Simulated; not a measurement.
# Ba2TaBiO6: scans of the energy surface, part 3 of 4

Aim: for Ba2TaBiO6, relax the cell, get the zone-centre phonons and push the atoms along a low mode and relax.

DFT PBE, scalar-relativistic, plane waves, PAW.

## 9. Relaxation of the disturbed structure

The input, input.yaml:

```yaml
crystal:
  lattice:
    - [0.0, 4.3364469973, 4.3364469973]
    - [4.3364469973, 0.0, 4.3364469973]
    - [4.3364469973, 4.3364469973, 0.0]
  atoms:
    - { symbol: Ba, position: [0.25, 0.25, 0.25] }
    - { symbol: Ba, position: [0.75, 0.75, 0.75] }
    - { symbol: Ta, position: [0.5, 0.5, 0.5] }
    - { symbol: Bi, position: [0.0, 0.0, 0.0] }
    - { symbol: O, position: [0.2520243139, 0.7479756861, 0.7133851561] }
    - { symbol: O, position: [0.7306804211, 0.7306804211, 0.2693195789] }
    - { symbol: O, position: [0.7133851561, 0.2866148439, 0.7479756861] }
    - { symbol: O, position: [0.7479756861, 0.2520243139, 0.2866148439] }
    - { symbol: O, position: [0.2693195789, 0.2693195789, 0.7306804211] }
    - { symbol: O, position: [0.2866148439, 0.7133851561, 0.2520243139] }
basis:
  ecutwfc: 420
kpoints:
  mp_grid: { grid: [6, 6, 6] }
hamiltonian:
  xc: pbe
scf:
  occupations: { method: gaussian, width: 0.05 }
output:
  forces: true
  stress: true
  eigenvalues: true
relax:
  adjacent_minimum: "off"
  f_tol: 0.008
  max_steps: 80
  cell: { stress_tol: 0.08 }
```

Command:

```
$ dft run input.yaml --threads 2 --pin off --max-ram 5120MiB --backend cpu --events-out ev --progress --plain --runs-dir out
```

What it wrote:

```text
Warning: RAYON_NUM_THREADS=2 ignored (pool sized by the plan → 2); use --threads N
Engine: dft, aarch64-unknown-linux-gnu
Pseudopotentials: kind: paw
Pseudopotential: Ba, paw, valence charge 10, recommended cutoff 420 eV (normal), Ba.paw
Pseudopotential: Ta, paw, valence charge 13, recommended cutoff 420 eV (normal), Ta.paw
Pseudopotential: Bi, paw, valence charge 15, recommended cutoff 420 eV (normal), Bi.paw
Pseudopotential: O, paw, valence charge 6, recommended cutoff 420 eV (normal), O.paw
Functional definition: PBE
  parameter kappa = 0.804
  parameter beta = 0.06672455060314922
  exchange = pbe_x(kappa = kappa, mu = beta*pi^2/3)
  correlation = pbe_c(beta = beta)
Crystal: 10 atoms, lattice volume = 163.092 Å³
Basis set: ecut = 420 eV, 3143 PW (Γ), exchange–correlation on 90×90×90 points (8 copies of the dense FFT grid, shifted against one another)
Bands: 52, of which v1, the nominal top of the filled ones, is band 42 counted from 1 (41 counted from 0)
Symmetry: 8 space group operations
Space group: I4/m (ITA 87), of the structure as read, at distance tolerance 5.5e-5 Å
k-points: 36 of 216
Non-local potential: Ba, projectors of the file, l = 0: 3, l = 1: 2, l = 2: 2, l = 3: 2
Non-local potential: Ta, projectors of the file, l = 0: 3, l = 1: 2, l = 2: 2, l = 3: 1
Non-local potential: Bi, projectors of the file, l = 0: 2, l = 1: 2, l = 2: 2, l = 3: 2
Non-local potential: O, projectors of the file, l = 0: 2, l = 1: 2, l = 2: 1
PAW form: soft (Blöchl's): semilocal exchange-correlation on the pseudo side does not see the compensation charge
PAW one-centre angular grid: Ba, 194 points (default); XC on 64 Gauss nodes
PAW one-centre angular grid: Ta, 590 points (default); XC on 64 Gauss nodes
PAW one-centre angular grid: Bi, 590 points (default); XC on 64 Gauss nodes
PAW one-centre angular grid: O, 110 points (default); XC on 64 Gauss nodes
Initial density: superposition of atomic densities (neutral atoms: chi_scale 0, normalization atom), corrected by the library's trained network
Initial wavefunctions: pseudopotential atomic-orbital guess
Functional: x = pbe(κ = 0.804, μ = 0.2195149727645171), c = pbe(β = 0.06672455060314922)
SCF iter   1: F=—  HF=-37642.888546 eV  |F-HF|=—  |Δ(HF+E_count)|=         —  Δρ=1.79e-3  dr2=5.83e-3  ethr=1.77e-3  ⟨swp⟩=9.5  Hψ=9263  notcnv=0  defer=9
preconditioner: auto → Resta (q_TF=auto, 2.443 Å⁻¹)  ε∞=4.0  [insulator: Δε(μ)=2.705 eV  Ē_g=14.141 eV  σ=0.050 eV  W_gap=1.00  n_scr=50 (ndim 8)  ℏωp=24.7 eV  f_vac=0.004  D(μ)=0.00/eV (n_scr^D=0)  ε∞_Penn≈4.0]
SCF iter   2: F=—  HF=-37642.890099 eV  |F-HF|=—  |Δ(HF+E_count)|=   1.55e-3  Δρ=1.30e-3  dr2=2.00e-3  ethr=6.95e-6  ⟨swp⟩=2.1  Hψ=3680  notcnv=0  defer=21
SCF iter   3: F=—  HF=-37642.889976 eV  |F-HF|=—  |Δ(HF+E_count)|=   1.23e-4  Δρ=5.52e-4  dr2=3.29e-4  ethr=2.38e-6  ⟨swp⟩=2.0  Hψ=2420  notcnv=0  defer=21
SCF iter   4: F=—  HF=-37642.890099 eV  |F-HF|=—  |Δ(HF+E_count)|=   1.23e-4  Δρ=1.88e-4  dr2=4.31e-5  ethr=3.92e-7  ⟨swp⟩=2.0  Hψ=2436  notcnv=0  defer=21
SCF iter   5: F=—  HF=-37642.890225 eV  |F-HF|=—  |Δ(HF+E_count)|=   1.25e-4  Δρ=4.23e-5  dr2=3.30e-6  ethr=5.13e-8  ⟨swp⟩=2.0  Hψ=2983  notcnv=0  defer=21
SCF iter   6: F=—  HF=-37642.890225 eV  |F-HF|=—  |Δ(HF+E_count)|=   3.45e-7  Δρ=2.97e-5  dr2=1.31e-6  ethr=3.93e-9  ⟨swp⟩=2.0  Hψ=2872  notcnv=0  defer=21
SCF iter   7: F=—  HF=-37642.890225 eV  |F-HF|=—  |Δ(HF+E_count)|=   2.42e-7  Δρ=8.41e-6  dr2=1.24e-7  ethr=1.56e-9  ⟨swp⟩=2.0  Hψ=2434  notcnv=0  defer=21
SCF iter   8: F=-37642.890225 eV  HF=-37642.890225 eV  |F-HF|=4.92e-9  |Δ(HF+E_count)|=  2.33e-10  Δρ=2.24e-6  dr2=7.93e-9  ethr=1.19e-10  ⟨swp⟩=11.0  Hψ=8373  notcnv=0
SCF 1 converged in 8 iterations: F = -37642.890225 eV  dr2 = 7.93e-9
relax step   1: F+E_penalty+E_count = -37642.89022491 eV  Δ(F+E_penalty+E_count) = +0.000e0 eV  max|allowed force component| = 1.287e-1 eV/Å  Δτ_max = 0.0000 Å  P = -0.321 GPa  Ω = 163.092 Å³  (8 SCF iters, dr2 threshold 1.00e-7 eV, accepted)
Crystal: 10 atoms, lattice volume = 162.269 Å³
Initial density: handed on by an earlier stage of this run
Initial wavefunctions: those handed on with the density
iter 1 solved again at ethr=1.21e-5 eV; its pass at ethr=3.10e-3 eV (dr2=1.02e-2 eV) is discarded
SCF iter   1: F=—  HF=-37642.927633 eV  |F-HF|=—  |Δ(HF+E_count)|=         —  Δρ=3.69e-3  dr2=1.04e-2  ethr=1.21e-5  ⟨swp⟩=2.7  Hψ=9373  notcnv=0
preconditioner: auto → Resta (q_TF=auto, 2.445 Å⁻¹)  ε∞=4.1  [insulator: Δε(μ)=2.697 eV  Ē_g=14.146 eV  σ=0.050 eV  W_gap=1.00  n_scr=50 (ndim 8)  ℏωp=24.7 eV  f_vac=0.003  D(μ)=0.00/eV (n_scr^D=0)  ε∞_Penn≈4.1]
SCF iter   2: F=—  HF=-37642.927877 eV  |F-HF|=—  |Δ(HF+E_count)|=   2.44e-4  Δρ=1.98e-3  dr2=3.72e-3  ethr=1.21e-5  ⟨swp⟩=1.0  Hψ=1872  notcnv=0
SCF iter   3: F=—  HF=-37642.928350 eV  |F-HF|=—  |Δ(HF+E_count)|=   4.73e-4  Δρ=3.45e-4  dr2=1.84e-4  ethr=4.43e-6  ⟨swp⟩=2.0  Hψ=2985  notcnv=0
SCF iter   4: F=—  HF=-37642.928474 eV  |F-HF|=—  |Δ(HF+E_count)|=   1.24e-4  Δρ=2.37e-4  dr2=7.52e-5  ethr=2.19e-7  ⟨swp⟩=2.0  Hψ=3050  notcnv=0
SCF iter   5: F=—  HF=-37642.928465 eV  |F-HF|=—  |Δ(HF+E_count)|=   8.45e-6  Δρ=5.28e-5  dr2=3.15e-6  ethr=8.96e-8  ⟨swp⟩=2.0  Hψ=2786  notcnv=0
SCF iter   6: F=—  HF=-37642.928468 eV  |F-HF|=—  |Δ(HF+E_count)|=   2.34e-6  Δρ=2.81e-5  dr2=1.09e-6  ethr=1.19e-9  ⟨swp⟩=7.9  Hψ=9197  notcnv=0
SCF iter   7: F=-37642.928468 eV  HF=-37642.928468 eV  |F-HF|=2.57e-8  |Δ(HF+E_count)|=   1.39e-7  Δρ=3.96e-6  dr2=1.86e-8  ethr=1.19e-9  ⟨swp⟩=4.2  Hψ=5509  notcnv=0
SCF 2 converged in 7 iterations: F = -37642.928468 eV  dr2 = 1.86e-8
relax step   2: F+E_penalty+E_count = -37642.92846765 eV  Δ(F+E_penalty+E_count) = -3.824e-2 eV  max|allowed force component| = 1.611e-1 eV/Å  Δτ_max = 0.0594 Å  P = +0.219 GPa  Ω = 162.269 Å³  energy of the carried Pulay correction = +2.311e-3 eV  (7 SCF iters, dr2 threshold 1.00e-6 eV, accepted)
Crystal: 10 atoms, lattice volume = 162.254 Å³
iter 1 solved again at ethr=1.70e-5 eV; its pass at ethr=3.10e-3 eV (dr2=1.43e-2 eV) is discarded
SCF iter   1: F=—  HF=-37642.972886 eV  |F-HF|=—  |Δ(HF+E_count)|=         —  Δρ=4.29e-3  dr2=1.47e-2  ethr=1.70e-5  ⟨swp⟩=2.3  Hψ=8634  notcnv=0
preconditioner: auto → Resta (q_TF=auto, 2.445 Å⁻¹)  ε∞=4.1  [insulator: Δε(μ)=2.715 eV  Ē_g=14.137 eV  σ=0.050 eV  W_gap=1.00  n_scr=50 (ndim 8)  ℏωp=24.7 eV  f_vac=0.003  D(μ)=0.00/eV (n_scr^D=0)  ε∞_Penn≈4.1]
SCF iter   2: F=—  HF=-37642.972847 eV  |F-HF|=—  |Δ(HF+E_count)|=   3.93e-5  Δρ=2.28e-3  dr2=5.12e-3  ethr=1.70e-5  ⟨swp⟩=1.0  Hψ=1872  notcnv=0
SCF iter   3: F=—  HF=-37642.973518 eV  |F-HF|=—  |Δ(HF+E_count)|=   6.72e-4  Δρ=9.58e-4  dr2=1.28e-3  ethr=6.10e-6  ⟨swp⟩=2.1  Hψ=2853  notcnv=0
SCF iter   4: F=—  HF=-37642.973299 eV  |F-HF|=—  |Δ(HF+E_count)|=   2.20e-4  Δρ=2.06e-4  dr2=5.93e-5  ethr=1.53e-6  ⟨swp⟩=2.0  Hψ=2850  notcnv=0
SCF iter   5: F=—  HF=-37642.973445 eV  |F-HF|=—  |Δ(HF+E_count)|=   1.46e-4  Δρ=4.77e-5  dr2=2.64e-6  ethr=7.06e-8  ⟨swp⟩=2.1  Hψ=2999  notcnv=0
SCF iter   6: F=—  HF=-37642.973449 eV  |F-HF|=—  |Δ(HF+E_count)|=   3.73e-6  Δρ=3.10e-5  dr2=1.36e-6  ethr=1.19e-9  ⟨swp⟩=8.3  Hψ=9286  notcnv=0
SCF iter   7: F=-37642.973449 eV  HF=-37642.973449 eV  |F-HF|=1.97e-8  |Δ(HF+E_count)|=   1.08e-7  Δρ=8.83e-6  dr2=1.14e-7  ethr=1.19e-9  ⟨swp⟩=5.5  Hψ=6778  notcnv=0
SCF 3 converged in 7 iterations: F = -37642.973449 eV  dr2 = 1.14e-7
relax step   3: F+E_penalty+E_count = -37642.97344861 eV  Δ(F+E_penalty+E_count) = -4.498e-2 eV  max|allowed force component| = 1.580e-1 eV/Å  Δτ_max = 0.0691 Å  P = -0.052 GPa  Ω = 162.254 Å³  energy of the carried Pulay correction = +2.354e-3 eV  (7 SCF iters, dr2 threshold 1.00e-6 eV, accepted)
[... 12 lines left out ...]
relax step   4: F+E_penalty+E_count = -37643.02732256 eV  Δ(F+E_penalty+E_count) = -5.387e-2 eV  max|allowed force component| = 2.143e-1 eV/Å  Δτ_max = 0.1914 Å  P = +0.001 GPa  Ω = 160.569 Å³  energy of the carried Pulay correction = +7.128e-3 eV  (7 SCF iters, dr2 threshold 1.00e-6 eV, accepted)
[... 10 lines left out ...]
relax step   5: F+E_penalty+E_count = -37643.03290900 eV  Δ(F+E_penalty+E_count) = -5.586e-3 eV  max|allowed force component| = 1.228e-1 eV/Å  Δτ_max = 0.0629 Å  P = +0.043 GPa  Ω = 161.433 Å³  energy of the carried Pulay correction = +4.672e-3 eV  (6 SCF iters, dr2 threshold 1.00e-6 eV, accepted)
[... 9 lines left out ...]
relax step   6: F+E_penalty+E_count = -37643.03747548 eV  Δ(F+E_penalty+E_count) = -4.566e-3 eV  max|allowed force component| = 2.930e-3 eV/Å  Δτ_max = 0.0247 Å  P = +0.014 GPa  Ω = 161.078 Å³  energy of the carried Pulay correction = +5.681e-3 eV  (5 SCF iters, dr2 threshold 9.42e-7 eV, accepted)
Initial wavefunctions: pseudopotential atomic-orbital guess (no wavefunctions were taken with the density)
iter 1 solved again at ethr=7.55e-7 eV; its pass at ethr=3.10e-3 eV (dr2=6.34e-4 eV) is discarded
SCF iter   1: F=—  HF=-37643.032350 eV  |F-HF|=—  |Δ(HF+E_count)|=         —  Δρ=1.18e-4  dr2=3.26e-6  ethr=7.55e-7  ⟨swp⟩=3.0  Hψ=14570  notcnv=0
preconditioner: auto → Resta (q_TF=auto, 2.448 Å⁻¹)  ε∞=4.1  [insulator: Δε(μ)=2.753 eV  Ē_g=14.140 eV  σ=0.050 eV  W_gap=1.00  n_scr=50 (ndim 8)  ℏωp=24.8 eV  f_vac=0.003  D(μ)=0.00/eV (n_scr^D=0)  ε∞_Penn≈4.1]
SCF iter   2: F=—  HF=-37643.032553 eV  |F-HF|=—  |Δ(HF+E_count)|=   2.03e-4  Δρ=6.08e-5  dr2=1.19e-6  ethr=3.89e-9  ⟨swp⟩=2.1  Hψ=3310  notcnv=0
SCF iter   3: F=—  HF=-37643.032561 eV  |F-HF|=—  |Δ(HF+E_count)|=   8.19e-6  Δρ=2.20e-5  dr2=3.81e-7  ethr=1.42e-9  ⟨swp⟩=2.0  Hψ=2987  notcnv=0
SCF iter   4: F=—  HF=-37643.032561 eV  |F-HF|=—  |Δ(HF+E_count)|=   4.49e-7  Δρ=3.14e-6  dr2=1.66e-8  ethr=4.53e-10  ⟨swp⟩=2.0  Hψ=2962  notcnv=0
SCF iter   5: F=—  HF=-37643.032561 eV  |F-HF|=—  |Δ(HF+E_count)|=   2.22e-8  Δρ=2.27e-6  dr2=7.51e-9  ethr=1.98e-11  ⟨swp⟩=2.0  Hψ=3076  notcnv=0
SCF iter   6: F=—  HF=-37643.032561 eV  |F-HF|=—  |Δ(HF+E_count)|=  9.97e-10  Δρ=5.97e-7  dr2=4.88e-10  ethr=8.94e-12  ⟨swp⟩=2.0  Hψ=2641  notcnv=0
SCF iter   7: F=-37643.032561 eV  HF=-37643.032561 eV  |F-HF|=2.91e-11  |Δ(HF+E_count)|=  1.02e-10  Δρ=1.40e-7  dr2=2.83e-11  ethr=1.00e-12  ⟨swp⟩=5.8  Hψ=7321  notcnv=0
SCF 7 converged in 7 iterations: F = -37643.032561 eV  dr2 = 2.83e-11
relax step   7: F+E_penalty+E_count = -37643.03256133 eV  Δ(F+E_penalty+E_count) = +4.914e-3 eV  max|allowed force component| = 3.215e-3 eV/Å  Δτ_max = 0.0000 Å  P = -0.049 GPa  Ω = 161.078 Å³  stress off target by 7.48e-2 GPa  SCF on the basis re-selected at this cell (its energy is not comparable with the rows above)  (7 SCF iters)
basis re-selected at this cell: Δ(F+E_penalty+E_count) = +4.914e-3 eV, ΔP = -0.062 GPa vs the last step (what re-selecting the basis moved, of the pressure what is left beyond the Pulay correction that the steps carried, after the strain that the cell walked since its last selection, with what the two solves' SCF thresholds leave and, on support functions, any second-order correction that the steps lacked; it is no measure of the basis error at this ecutwfc). This SCF's stress stands 7.48e-2 GPa from its target on what of the cell is left free (relax.cell.stress_tol is 8.00e-2 GPa) and its largest allowed force component is 3.21e-3 eV/Å (relax.f_tol is 8.00e-3 eV/Å): within both
SCF converged after 7 iterations
Free energy (F): -37643.032561 eV
Harris-Foulkes:  -37643.032561 eV  (|F-HF|=2.91e-11)
Internal energy: -37643.032561 eV  (E = F + TS)
E sigma→0 (E₀):  -37643.032561 eV
Fermi energy:    11.510993 eV
--- Per-component energies (eV) ---
  E_band       = -280.257319
  E_kinetic    = 2051.935457
  E_local      = -4979.583646  (includes V_loc(G=0)·N_el)
  E_nonlocal   = 979.728574
  E_hartree    = 1770.412203
  E_xc         = -1153.939912
  E_vxc        = -1190.891426  (∫ρ·V_xc dr)
  E_paw        = -30457.395188  (= ΣΔE_a)
  E_vpaw       = -682.284735  (= ΣTr[D̂ρ^β])
  E_aug_tail   = 0.014047  (compensation charges beyond the density's cutoff)
  E_ewald      = -5854.204098
  E_smearing   = -0.000000  (= −TS)
  E_closure    = 0.000000  (closes the sum)
  Σ components = -37643.032561   (vs F -37643.032561, Δ=0.00e0)
--- Forces (eV/Å), atoms counted from 1 ---
  atom   1  Ba     0.00000000     0.00000000     0.00000000
  atom   2  Ba    -0.00000000     0.00000000     0.00000000
  atom   3  Ta    -0.00000000     0.00000000    -0.00000000
  atom   4  Bi    -0.00000000     0.00000000     0.00000000
  atom   5  O     -0.00321466    -0.00190781     0.00000000
  atom   6  O     -0.00000000     0.00000000    -0.00281670
  atom   7  O      0.00190781    -0.00321466     0.00000000
  atom   8  O      0.00321466     0.00190781    -0.00000000
  atom   9  O     -0.00000000    -0.00000000     0.00281670
  atom  10  O     -0.00190781     0.00321466    -0.00000000
  max |Σ_I F_I| component: 5.64e-18 eV/Å
--- Stress (GPa, compression-positive) ---
       -0.074800       0.000000      -0.000000
       -0.000000      -0.074800      -0.000000
       -0.000000      -0.000000       0.003271
  P = ⅓ Tr σ = -0.0488 GPa (-0.488 kbar)
--- Band table (eV; the first three rows and the last of 36) ---
  k-point 0: bands = ["-57.9140", "-24.4787", "-24.4608", "-24.4608", "-16.1302", "-16.0328", "-12.2665", "-12.2585", "-12.1943", "-12.1943", "-12.1877", "-7.6842", "-6.8242", "-6.7449", "-6.5766", "-6.5440", "-6.5440", "-1.6685", "-1.6685", "-1.3640", "-1.3089", "-1.2601", "-1.2601", "0.0044", "6.0572", "6.0822", "6.1724", "6.1864", "6.1864", "6.5823", "6.5850", "6.5850", "7.8207", "8.1647", "8.2005", "8.2005", "8.6383", "8.6676", "8.6676", "8.9631", "8.9631", "9.2296", "13.5906", "13.5906", "13.6972", "13.7147", "13.7602", "13.7602", "13.8055", "14.5649", "15.6630", "16.6461"]
  k-point 1: bands = ["-57.9140", "-24.4788", "-24.4608", "-24.4608", "-16.1222", "-16.0384", "-12.2658", "-12.2576", "-12.1943", "-12.1939", "-12.1875", "-7.6561", "-6.8948", "-6.8471", "-6.6669", "-6.4784", "-6.4500", "-1.6295", "-1.5921", "-1.3245", "-1.2851", "-1.2687", "-1.2233", "0.1351", "5.5161", "5.5361", "5.7349", "6.4369", "6.5350", "6.5663", "6.7835", "6.8289", "7.8138", "8.0542", "8.1404", "8.2429", "8.5619", "8.6076", "8.6752", "8.8869", "8.9334", "9.4617", "13.3693", "13.3999", "13.7311", "13.7723", "14.0120", "14.0412", "14.1381", "14.8833", "15.9723", "16.6229"]
  k-point 2: bands = ["-57.9140", "-24.4789", "-24.4610", "-24.4608", "-16.1017", "-16.0541", "-12.2645", "-12.2558", "-12.1941", "-12.1931", "-12.1870", "-7.5661", "-6.9987", "-6.9556", "-6.9103", "-6.3814", "-6.3257", "-1.5374", "-1.4568", "-1.2903", "-1.2644", "-1.2042", "-1.1393", "0.3955", "5.0176", "5.1081", "5.1727", "6.2254", "6.4566", "6.5242", "7.3181", "7.3778", "7.4349", "7.8518", "8.0028", "8.3339", "8.5263", "8.5821", "8.6987", "8.7477", "8.8633", "9.8964", "13.0537", "13.1737", "13.7352", "13.9196", "14.4261", "14.6869", "14.7762", "15.4953", "16.3018", "16.4850"]
  k-point 35: bands = ["-57.9140", "-24.4791", "-24.4609", "-24.4609", "-16.0876", "-16.0633", "-12.2702", "-12.2558", "-12.1937", "-12.1937", "-12.1856", "-7.6404", "-7.1121", "-6.7005", "-6.6124", "-6.6124", "-6.5639", "-1.3843", "-1.3843", "-1.2616", "-1.2616", "-1.1456", "-1.0340", "0.1737", "5.6727", "6.0972", "6.0972", "6.0977", "6.1222", "6.4070", "6.4076", "6.4076", "7.3751", "7.7834", "7.9174", "8.0261", "8.0261", "8.3622", "8.3622", "8.5331", "8.5331", "9.4581", "13.5661", "14.2711", "14.2711", "14.5269", "14.8836", "14.8836", "14.8869", "15.7596", "16.1618", "16.3111"]
--- Relaxed structure (6 steps of the walk, 6 accepted, 1 SCFs on fresh bases) ---
  F+E_penalty+E_count = -37643.03256133 eV   max|allowed force component| = 3.215e-3 eV/Å   (the final SCF, on the basis selected at the relaxed cell)
  cell:  # Å, volume = 161.0776 Å³
    - [-2.4094889196136178e-32, 4.2948475652193565, 4.366259203286196]
    - [4.2948475652193565, -2.3235045165585048e-32, 4.366259203286196]
    - [4.2948475652193565, 4.2948475652193565, 3.6304525734381085e-34]
  atoms:
    - { symbol: Ba, position: [0.25, 0.25, 0.25] }
    - { symbol: Ba, position: [0.75, 0.75, 0.75] }
    - { symbol: Ta, position: [0.5, 0.5, 0.5] }
    - { symbol: Bi, position: [-1.7501459633021985e-19, 1.8501543040623216e-19, 2.1501793263427035e-19] }
    - { symbol: O, position: [0.2214599768501559, 0.778540023149844, 0.678987522599938] }
    - { symbol: O, position: [0.730178157171693, 0.730178157171693, 0.269821842828307] }
    - { symbol: O, position: [0.6789875225999379, 0.3210124774000621, 0.7785400231498443] }
    - { symbol: O, position: [0.7785400231498442, 0.22145997685015584, 0.3210124774000621] }
    - { symbol: O, position: [0.2698218428283072, 0.2698218428283072, 0.7301781571716928] }
    - { symbol: O, position: [0.32101247740006206, 0.678987522599938, 0.22145997685015595] }
```

Run time: 87 s. Hardware: 2 threads of Arm Neoverse V1, shared host; peak memory 0.65 GiB.

Relaxation path:

```
step  E - E(step 1) (eV/cell)  largest force component (eV/Å)  pressure (GPa)  volume (Å³)
   1                   0.0000                          0.1287           -0.32       163.09
   2                  -0.0382                          0.1611            0.22       162.27
   3                  -0.0832                          0.1580           -0.05       162.25
   4                  -0.1371                          0.2143            0.00       160.57
   5                  -0.1427                          0.1228            0.04       161.43
   6                  -0.1472                          0.0029            0.01       161.08
   7                  -0.1423                          0.0032           -0.05       161.08
```

Step 1 is the start. Step 7 repeats the geometry before it on a plane-wave basis chosen anew for that cell, so its energy need not be comparable with the rows above.

Lengths and angles in the start's conventional setting:

|  | before | after | change |
| --- | --- | --- | --- |
| a (Å) | 6.133 | 6.074 | -1.0 % |
| b (Å) | 6.133 | 6.074 | -1.0 % |
| c (Å) | 8.673 | 8.733 | +0.7 % |
| volume (Å³/atom) | 16.31 | 16.11 | -1.2 % |
| shortest distance (Å) | 2.001 | 2.010 | +0.5 % |
| space group (0.01 Å) | I4/m | I4/m | same |

Forces and stress were held to the start's 8 operations: a distortion of lower symmetry was not tested.

## 10. Variant: structure, ecutwfc 25.7 Ry, mp_grid.grid [3, 3, 3]

The input, input.yaml:

```yaml
crystal:
  lattice:
    - [0.0, 4.2948475652, 4.3662592033]
    - [4.2948475652, 0.0, 4.3662592033]
    - [4.2948475652, 4.2948475652, 0.0]
  atoms:
    - { symbol: Ba, position: [0.25, 0.25, 0.25] }
    - { symbol: Ba, position: [0.75, 0.75, 0.75] }
    - { symbol: Ta, position: [0.5, 0.5, 0.5] }
    - { symbol: Bi, position: [0.0, 0.0, 0.0] }
    - { symbol: O, position: [0.2214599769, 0.7785400231, 0.6789875226] }
    - { symbol: O, position: [0.7301781572, 0.7301781572, 0.2698218428] }
    - { symbol: O, position: [0.6789875226, 0.3210124774, 0.7785400231] }
    - { symbol: O, position: [0.7785400231, 0.2214599769, 0.3210124774] }
    - { symbol: O, position: [0.2698218428, 0.2698218428, 0.7301781572] }
    - { symbol: O, position: [0.3210124774, 0.6789875226, 0.2214599769] }
basis:
  ecutwfc: "25.7 Ry"
kpoints:
  mp_grid: { grid: [3, 3, 3] }
hamiltonian:
  xc: pbe
scf:
  occupations: { method: gaussian, width: 0.05 }
output:
  forces: true
  eigenvalues: true
  stress: true
```

Command:

```
$ dft run input.yaml --threads 2 --pin off --max-ram 5120MiB --backend cpu --events-out ev --progress --plain --runs-dir out
```

What it wrote, shortened:

```text
Warning: basis.ecutwfc = 349.6663132609458 eV is below the records' recommended 420 eV, and the density's cutoff is lower with it unless basis.ecutrho_ratio is high enough to keep the records' density cutoff: compare with a run at a higher cutoff
Warning: RAYON_NUM_THREADS=2 ignored (pool sized by the plan → 2); use --threads N
[...]
[... 3 set-up lines as earlier in the session ...]
[...]
  atom   2  Ba     0.00000000    -0.00000000     0.00000000
  atom   3  Ta     0.00000000    -0.00000000     0.00000000
  atom   4  Bi    -0.00000000     0.00000000     0.00000000
  atom   5  O     -0.00085180    -0.00177761     0.00000000
  atom   6  O      0.00000000    -0.00000000     0.00212249
  atom   7  O      0.00177761    -0.00085180     0.00000000
  atom   8  O      0.00085180     0.00177761     0.00000000
[...]
--- Stress (GPa, compression-positive) ---
        0.013214       0.000000       0.000000
       -0.000000       0.013214       0.000000
        0.000000       0.000000       0.058929
  P = ⅓ Tr σ = 0.0285 GPa (0.285 kbar)
--- Band table (eV; the first three rows and the last of 6) ---
[...]
```

It took 2 s on 2 threads of Arm Neoverse V1, shared host; peak memory 0.43 GiB.

```tsv
run	ending	energy change	pressure (GPa)	gap (eV)	force (eV/Å)	cycles	time
step 9	converged	0	0.0	2.75	0.00	-	87 s
variant	converged	+53.7 meV/atom	0.0	3.16	0.00	8	2 s
```

Changing the cutoff and k-point mesh moves the energy by +53.7 meV/atom, and the gap on the mesh goes from 2.75 to 3.16 eV. More than one kind of setting changed, and this run alone doesn't tell their shares apart. A gap read on a mesh depends on which points the mesh holds, and a coarse mesh shifts the density too. The log warns that the cutoff is under what these potentials recommend, so the shift holds truncation error. These settings are too coarse to quote as the system's properties.

(Part 3 of 4 ends here.)
